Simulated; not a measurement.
**ZnAg: response to strain**

Aim: deform ZnAg (equal xy, yz and zx engineering shear strains of +1 %) and compute stress, forces and field gradients with LAPW, PAW and all-electron datasets made for the crystal.

Computed with an electronic-structure code (DFT LDA, scalar-relativistic, unless a step's input says otherwise).

**1. Starting point**

It takes space group Pm-3m (No. 221, cubic). The conventional cell has a = 3.156 Å, b = 3.156 Å, c = 3.156 Å, α = 90.00°, β = 90.00°, γ = 90.00°. Zn (site symmetry m-3m) is surrounded by 8 Ag at 2.73 Å. Ag (site symmetry m-3m) has 8 Zn at 2.73 Å as nearest neighbours.

Structure file:

```cif
data_structure
_symmetry_space_group_name_H-M 'Pm-3m'
_symmetry_Int_Tables_number 221
_cell_length_a 3.1560
_cell_length_b 3.1560
_cell_length_c 3.1560
_cell_angle_alpha 90.000
_cell_angle_beta 90.000
_cell_angle_gamma 90.000
_cell_volume 31.43
loop_
_atom_site_label
_atom_site_type_symbol
_atom_site_symmetry_multiplicity
_atom_site_Wyckoff_symbol
_atom_site_fract_x
_atom_site_fract_y
_atom_site_fract_z
_atom_site_occupancy
Zn1 Zn 1 b 0.50000 0.50000 0.50000 1
Ag1 Ag 1 a 0.00000 0.00000 0.00000 1
```

The file gives the conventional cell by its symmetry; the runs use the cell typed in the input.

Atoms are numbered in the order of the input: Zn1, Ag2.

**2. After the deformation**

Space group Pm-3m before, R-3m after.

**3. All-electron LAPW**

File input.yaml:

```yaml
crystal:
  lattice:
    - [3.156, 0.01578, 0.01578]
    - [0.01578, 3.156, 0.01578]
    - [0.01578, 0.01578, 3.156]
  atoms:
    - { symbol: Zn, position: [0.5, 0.5, 0.5] }
    - { symbol: Ag, position: [0.0, 0.0, 0.0] }
kpoints:
  mp_grid: { grid: [12, 12, 12] }
  band_path:
    path:
      - [0.0, 0.0, 0.0]
      - [0.5, 0.5, 0.5]
      - [0.5098274679, 0.4901725321, 0.5]
      - [0.5, -0.4901725321, 0.4901725321]
      - [0.5, 0.0, 0.0]
      - [0.0, 0.0, 0.0]
      - [0.4950862661, -0.4950862661, 0.0]
      - [0.5049137339, 0.0, 0.4950862661]
      - [0.5, 0.0, 0.5]
    npoints: 5
scf:
  occupations: { method: fermi_dirac, width: 0.03 }
hamiltonian:
  xc: lda
  pseudopotentials: { kind: all_electron, lapw: { basis_error: 0.00025 } }
output:
  forces: true
  stress: true
  eigenvalues: true
```

Run with:

```sh
$ dft run input.yaml --threads 1 --pin off --max-ram 3072MiB --backend cpu --events-out ev --progress --plain --runs-dir out
```

The program printed (excerpt; [...] marks lines left out):

```text
LAPW: plane waves up to 8.936 Å⁻¹, error target 2.5e-4 eV per atom; small_component_spin mean_spin; Zn in spheres of 1.340 Å, 20 of its electrons in bands, Dirac shells []; Ag in spheres of 1.385 Å, 29 of its electrons in bands, Dirac shells []
[...]
Pseudopotentials: kind: all_electron
Pseudopotential: Zn, LAPW, valence charge 20, Koelling and Harmon's equation, gaussian nucleus
Pseudopotential: Ag, LAPW, valence charge 29, Koelling and Harmon's equation, gaussian nucleus
Functional definition: SPW92
[...]
Crystal: 2 atoms, lattice volume = 31.432 Å³
Basis set: ecut = 304.20158696956236 eV, 377 PW (Γ), exchange–correlation at level 2
Bands: 30, of which v1, the nominal top of the filled ones, is band 25 counted from 1 (24 counted from 0)
Symmetry: 12 space group operations
Space group: R-3m (ITA 166), of the structure as read, at distance tolerance 3.2e-5 Å
k-points: 189 of 1728
[...]
SCF iter   1: F=—  HF=-193324.992523 eV  |F-HF|=—  |Δ(HF+E_count)|=         —  Δρ=2.57e-2  dr2=1.50e-1  ethr=3.05e-4  ⟨swp⟩=2.9  Hψ=36275  notcnv=0
[...]
the basis was enlarged: its passes take 119.6 KiB over the memory plan, 1 of 1 planned eigensolver slots
[...]
SCF iter   9: F=-193324.479093 eV  HF=-193324.479093 eV  |F-HF|=3.16e-8  |Δ(HF+E_count)|=   9.29e-8  Δρ=1.25e-5  dr2=9.77e-8  ethr=1.36e-9  ⟨swp⟩=2.0  Hψ=16075  notcnv=0
[...]
the search or the solves at the SCF's close seem to have found levels that the self-consistency loop had missed (the run counts 1). By its estimate they hold under 1e-12 electrons; where the run keeps them, the occupations were computed again with them
NSCF: frozen V_eff on 41 k-points
SCF converged after 9 iterations
Free energy (F): -193324.479093 eV
[...]
E sigma→0 (E₀):  -193324.478386 eV
Entropy (-TS):   -0.001414 eV (-0.707 meV/atom)
Fermi energy:    16.774439 eV
[...]
--- Forces (eV/Å), atoms counted from 1 ---
  atom   1  Zn     0.00000000     0.00000000     0.00000000
  atom   2  Ag    -0.00000000    -0.00000000    -0.00000000
[...]
--- Stress (GPa, compression-positive) ---
       -8.034237      -0.604125      -0.604125
       -0.604125      -8.034237      -0.604125
       -0.604125      -0.604125      -8.034237
  P = ⅓ Tr σ = -8.0342 GPa (-80.342 kbar)
--- Band table (eV; the first three rows and the last of 189) ---
[...]
```

Wall time 31 s (1 thread of Intel Xeon 6975P-C (Granite Rapids), shared host); peak memory 0.83 GiB.

Read from it: pressure -8.03 GPa; no gap.

**4. Frozen-core PAW**

File input.yaml:

```yaml
crystal:
  lattice:
    - [3.156, 0.01578, 0.01578]
    - [0.01578, 3.156, 0.01578]
    - [0.01578, 0.01578, 3.156]
  atoms:
    - { symbol: Zn, position: [0.5, 0.5, 0.5] }
    - { symbol: Ag, position: [0.0, 0.0, 0.0] }
kpoints:
  mp_grid: { grid: [12, 12, 12] }
scf:
  occupations: { method: fermi_dirac, width: 0.03 }
hamiltonian:
  xc: lda
  pseudopotentials: { kind: paw }
output:
  forces: true
  stress: true
  eigenvalues: true
  efg: { contact_densities: true }
```

Run with:

```sh
$ dft run input.yaml --threads 1 --pin off --max-ram 3072MiB --backend cpu --events-out ev --progress --plain --runs-dir out
```

The program printed (excerpt; [...] marks lines left out):

```text
Ag: output.efg is read without spin–orbit coupling, which moves field gradients at and beside such atoms by some per cent and up to a factor of two; PAW files take it under magnetization.noncollinear and magnetization.spin_orbit
[...]
Pseudopotentials: kind: paw
Pseudopotential: Zn, paw, valence charge 12, recommended cutoff 420 eV (normal)
Pseudopotential: Ag, paw, valence charge 19, recommended cutoff 420 eV (normal)
Functional definition: SPW92
[...]
Crystal: 2 atoms, lattice volume = 31.432 Å³
Basis set: ecut = 420 eV, 619 PW (Γ)
Bands: 20, of which v1, the nominal top of the filled ones, is band 16 counted from 1 (15 counted from 0)
Symmetry: 12 space group operations
Space group: R-3m (ITA 166), of the structure as read, at distance tolerance 3.2e-5 Å
k-points: 189 of 1728
[...]
  atom   1  Zn     0.00000000    -0.00000000     0.00000000
  atom   2  Ag    -0.00000000    -0.00000000    -0.00000000
[...]
--- Stress (GPa, compression-positive) ---
       -8.040137      -0.605187      -0.605187
       -0.605187      -8.040137      -0.605187
       -0.605187      -0.605187      -8.040137
  P = ⅓ Tr σ = -8.0401 GPa (-80.401 kbar)
--- PAW observables at the nuclei: V_zz in 10²¹ V/m², potentials from the cell's mean, atoms counted from 1 ---
  atom   1  Zn V_zz =    +0.403200   η = 0.0000   by run symmetry: allowed
            electrostatic potential = -3949.740612 V   contact ρ = 165749.139632 e/Å³
  atom   2  Ag V_zz =    +0.401475   η = 0.0000   by run symmetry: allowed
            electrostatic potential = -7480.613868 V   contact ρ = 944559.450605 e/Å³
--- Band table (eV; the first three rows and the last of 189) ---
  k-point 0: bands = ["-77.7979", "-41.3217", "-41.3217", "-41.3145", "5.1375", "6.6973", "6.6973", "7.2607", "7.2607", "7.2978", "9.2014", "9.2014", "10.3474", "10.3582", "10.3582", "19.8697", "19.8697", "19.9530", "24.7155", "25.7995"]
[...]
```

Wall time 4.1 s (1 thread of Intel Xeon 6975P-C (Granite Rapids), shared host); peak memory 0.45 GiB.

In short: pressure -8.04 GPa; no gap; Vzz Zn1 0.40 (η = 0.00), Ag2 0.40 (η = 0.00) (10²¹ V/m²).

**5. Datasets made for this crystal**

input.yaml, as its differences from that of step 4:

```diff
@@ -14,3 +14,3 @@
   xc: lda
-  pseudopotentials: { kind: paw }
+  pseudopotentials: { kind: all_electron, datasets: crystal }
 output:
```

Run with:

```sh
$ dft run input.yaml --threads 1 --pin off --max-ram 3072MiB --backend cpu --events-out ev --progress --plain --runs-dir out
```

The program printed (excerpt; [...] marks lines left out):

```text
[...]
Ag: output.efg is read without spin–orbit coupling, which moves field gradients at and beside such atoms by some per cent and up to a factor of two; PAW files take it under magnetization.noncollinear and magnetization.spin_orbit
[...]
Pseudopotentials: kind: all_electron
Pseudopotential: Zn, paw, valence charge 20, recommended cutoff 260 eV (normal), Koelling and Harmon's equation, gaussian nucleus
Pseudopotential: Ag, paw, valence charge 19, recommended cutoff 260 eV (normal), Koelling and Harmon's equation, gaussian nucleus
Functional definition: SPW92
[...]
Crystal: 2 atoms, lattice volume = 31.432 Å³
Basis set: ecut = 260 eV, 305 PW (Γ)
Bands: 16, of which v1, the nominal top of the filled ones, is band 12 counted from 1 (11 counted from 0)
Symmetry: 12 space group operations
Space group: R-3m (ITA 166), of the structure as read, at distance tolerance 3.2e-5 Å
[...]
  atom   1  Zn     0.00000000     0.00000000     0.00000000
  atom   2  Ag    -0.00000000     0.00000000     0.00000000
[...]
--- Stress (GPa, compression-positive) ---
       -8.034891      -0.604163      -0.604163
       -0.604163      -8.034891      -0.604163
       -0.604163      -0.604163      -8.034891
  P = ⅓ Tr σ = -8.0349 GPa (-80.349 kbar)
  It holds what live shells' own plane waves past their cutoff add
--- PAW observables at the nuclei: V_zz in 10²¹ V/m², potentials from the cell's mean, atoms counted from 1 ---
  atom   1  Zn V_zz =    +0.414232   η = 0.0000   by run symmetry: allowed
            electrostatic potential = -3946.348783 V   contact ρ = 165817.700091 e/Å³
  atom   2  Ag V_zz =    +0.410888   η = 0.0000   by run symmetry: allowed
            electrostatic potential = -7476.517373 V   contact ρ = 944540.415054 e/Å³
--- Band table (eV; the first three rows and the last of 189) ---
  k-point 0: bands = ["7.2967", "8.8631", "8.8631", "9.4290", "9.4290", "9.4661", "11.3612", "11.3612", "12.5076", "12.5189", "12.5189", "22.0262", "22.0262", "22.1094"]
[...]
```

It took 13 s on 1 thread of Intel Xeon 6975P-C (Granite Rapids), shared host; peak memory 0.7 GiB.

This run gives: pressure -8.03 GPa; no gap; Vzz Zn1 0.41 (η = 0.00), Ag2 0.41 (η = 0.00) (10²¹ V/m²).

**6. Side by side**

Stress (GPa, compression positive):

| method | xx | yy | zz | yz | xz | xy |
| --- | --- | --- | --- | --- | --- | --- |
| LAPW | -8.03 | -8.03 | -8.03 | -0.60 | -0.60 | -0.60 |
| PAW | -8.04 | -8.04 | -8.04 | -0.61 | -0.61 | -0.61 |
| crystal datasets | -8.03 | -8.03 | -8.03 | -0.60 | -0.60 | -0.60 |

```
          method  pressure (GPa)  Vzz Zn1 (10²¹ V/m²)  Vzz Ag2 (10²¹ V/m²)  SCF cycles, all passes
            LAPW           -8.03                    –                    –                       9
             PAW           -8.04                 0.40                 0.40                       7
crystal datasets           -8.03                 0.41                 0.41                      10
```

**7. Results**

```
                                 quantity                                              value
                                 pressure  LAPW -8.03, PAW -8.04, crystal datasets -8.03 GPa
largest shear or deviatoric stress (LAPW)                                           0.60 GPa
```

**Reading.** The largest part of the stress beyond the pressure is 0.60 GPa in size; the atoms are carried along and not relaxed. No run of the undeformed cell stands beside it, so the pressure holds what the given cell had before the change. PAW: stress within 0.01 GPa of LAPW. Crystal datasets: stress within 0.01 GPa of LAPW.
